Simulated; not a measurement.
# Ionisation energy and size from Tb to Lu

Aim: how ionisation energy and size change along these elements, and how far this level of theory lands from NIST. Each species and its ion are run in their NIST ground configurations.

Program: a radial shooting solver on a logarithmic mesh, Libxc functionals. Level of theory: scalar-relativistic Kohn-Sham, PBE, spin-polarised, spherical densities, finite nucleus; open shells are filled with parallel spins first. These are calculated values, not measurements, unless marked.

## Step 1: What is computed

- species: Tb, Dy, Ho, Er, Tm, Yb, Lu
- runs: 14, each species and its next ion

## Step 2: Tb, [Xe] 4f9 6s2

Settings of this run:

```text
Z 65
configuration [Xe] 4f9 6s2
relativity scalar-relativistic
functional pbe,pbe
spin polarised
nucleus finite rms 5.06 fm
c 137.035999084
```

## Step 3: Tb⁺, [Xe] 4f9 6s1

Input: that of step 2 with these lines changed.

```diff
@@ -1,3 +1,3 @@
 Z 65
-configuration [Xe] 4f9 6s2
+configuration [Xe] 4f9 6s1
 relativity scalar-relativistic
```

## Step 4: Dy, [Xe] 4f10 6s2

Settings of this run:

```text
Z 66
configuration [Xe] 4f10 6s2
relativity scalar-relativistic
functional pbe,pbe
spin polarised
nucleus finite rms 5.2218 fm
c 137.035999084
```

## Step 5: Dy⁺, [Xe] 4f10 6s1

Input: that of step 4 with these lines changed.

```diff
@@ -1,3 +1,3 @@
 Z 66
-configuration [Xe] 4f10 6s2
+configuration [Xe] 4f10 6s1
 relativity scalar-relativistic
```

## Step 6: Ho, [Xe] 4f11 6s2

Settings of this run:

```text
Z 67
configuration [Xe] 4f11 6s2
relativity scalar-relativistic
functional pbe,pbe
spin polarised
nucleus finite rms 5.2022 fm
c 137.035999084
```

## Step 7: Ho⁺, [Xe] 4f11 6s1

Input: that of step 6 with these lines changed.

```diff
@@ -1,3 +1,3 @@
 Z 67
-configuration [Xe] 4f11 6s2
+configuration [Xe] 4f11 6s1
 relativity scalar-relativistic
```

## Step 8: Er, [Xe] 4f12 6s2

Settings of this run:

```text
Z 68
configuration [Xe] 4f12 6s2
relativity scalar-relativistic
functional pbe,pbe
spin polarised
nucleus finite rms 5.2516 fm
c 137.035999084
```

## Step 9: Er⁺, [Xe] 4f12 6s1

Input: that of step 8 with these lines changed.

```diff
@@ -1,3 +1,3 @@
 Z 68
-configuration [Xe] 4f12 6s2
+configuration [Xe] 4f12 6s1
 relativity scalar-relativistic
```

## Step 10: Tm, [Xe] 4f13 6s2

Settings of this run:

```text
Z 69
configuration [Xe] 4f13 6s2
relativity scalar-relativistic
functional pbe,pbe
spin polarised
nucleus finite rms 5.2256 fm
c 137.035999084
```

## Step 11: Tm⁺, [Xe] 4f13 6s1

Input: that of step 10 with these lines changed.

```diff
@@ -1,3 +1,3 @@
 Z 69
-configuration [Xe] 4f13 6s2
+configuration [Xe] 4f13 6s1
 relativity scalar-relativistic
```

## Step 12: Yb, [Xe] 4f14 6s2

Settings of this run:

```text
Z 70
configuration [Xe] 4f14 6s2
relativity scalar-relativistic
functional pbe,pbe
spin polarised
nucleus finite rms 5.3108 fm
c 137.035999084
```

## Step 13: Yb⁺, [Xe] 4f14 6s1

Input: that of step 12 with these lines changed.

```diff
@@ -1,3 +1,3 @@
 Z 70
-configuration [Xe] 4f14 6s2
+configuration [Xe] 4f14 6s1
 relativity scalar-relativistic
```

## Step 14: Lu, [Xe] 4f14 5d1 6s2

Settings of this run:

```text
Z 71
configuration [Xe] 4f14 5d1 6s2
relativity scalar-relativistic
functional pbe,pbe
spin polarised
nucleus finite rms 5.37 fm
c 137.035999084
```

## Step 15: Lu⁺, [Xe] 4f14 6s2

Settings of this run:

```text
Z 71
configuration [Xe] 4f14 6s2
relativity scalar-relativistic
functional pbe,pbe
spin polarised
nucleus finite rms 5.37 fm
c 137.035999084
```

Before running it: what results should come out? Wanted: for each run, species; configuration; Δ-SCF; NIST; −ε(HOMO); its level; widest level; its <r>.

As calculated:

| species | configuration | Δ-SCF (eV) | NIST (eV) | −ε(HOMO) (eV) | its level | widest level | its <r> (bohr) |
| --- | --- | --- | --- | --- | --- | --- | --- |
| Tb | [Xe] 4f9 6s2 | 5.864 | 5.864 (exp.) | 0.896 | 4f | 6s | 4.22 |
| Dy | [Xe] 4f10 6s2 | 5.967 | 5.939 (exp.) | 1.452 | 4f | 6s | 4.15 |
| Ho | [Xe] 4f11 6s2 | 6.063 | 6.022 (exp.) | 1.930 | 4f | 6s | 4.09 |
| Er | [Xe] 4f12 6s2 | 6.156 | 6.108 (exp.) | 2.345 | 4f | 6s | 4.03 |
| Tm | [Xe] 4f13 6s2 | 6.247 | 6.184 (exp.) | 2.706 | 4f | 6s | 3.98 |
| Yb | [Xe] 4f14 6s2 | 6.336 | 6.254 (exp.) | 3.021 | 4f | 6s | 3.93 |
| Lu | [Xe] 4f14 5d1 6s2 | 5.379 | 5.426 (exp.) | 1.951 | 5d | 6s | 3.68 |

Reference values: NIST Atomic Spectra Database (exp. measured, semi-emp. semi-empirical, theory a theoretical value adopted there). By these runs, which need not match the measured order, Yb holds its electron most tightly (6.336 eV) and Lu least (5.379 eV); the widest outer orbital is the 6s of Tb. Against the measured or semi-empirical entries the Δ-SCF values err by +0.5 % on average (signed), at worst +1.3 % (Yb). For Tb, Dy, Ho, Er, Tm, Yb, Lu the highest level isn't the widest one, so −ε(HOMO) and <r> belong to different orbitals, and Δ-SCF follows the ion's typed configuration. Open shells are spherical and high-spin; term and fine-structure splittings are not resolved. Spin-orbit splitting is averaged out at the scalar-relativistic level.

**Sources of the measured values.**

From NIST Atomic Spectra Database: ionisation energy of Tb 5.8638 ± 0.0006 eV; ionisation energy of Dy 5.93906 eV; ionisation energy of Ho 6.0215 eV; ionisation energy of Er 6.1077 ± 0.001 eV; ionisation energy of Tm 6.1844 eV; ionisation energy of Yb 6.25416 eV; ionisation energy of Lu 5.42587 eV.

Timing: 14 timed runs behind this needed 0.29 to 0.7 s of wall time each (median 0.33 s), on one thread (processor not recorded).
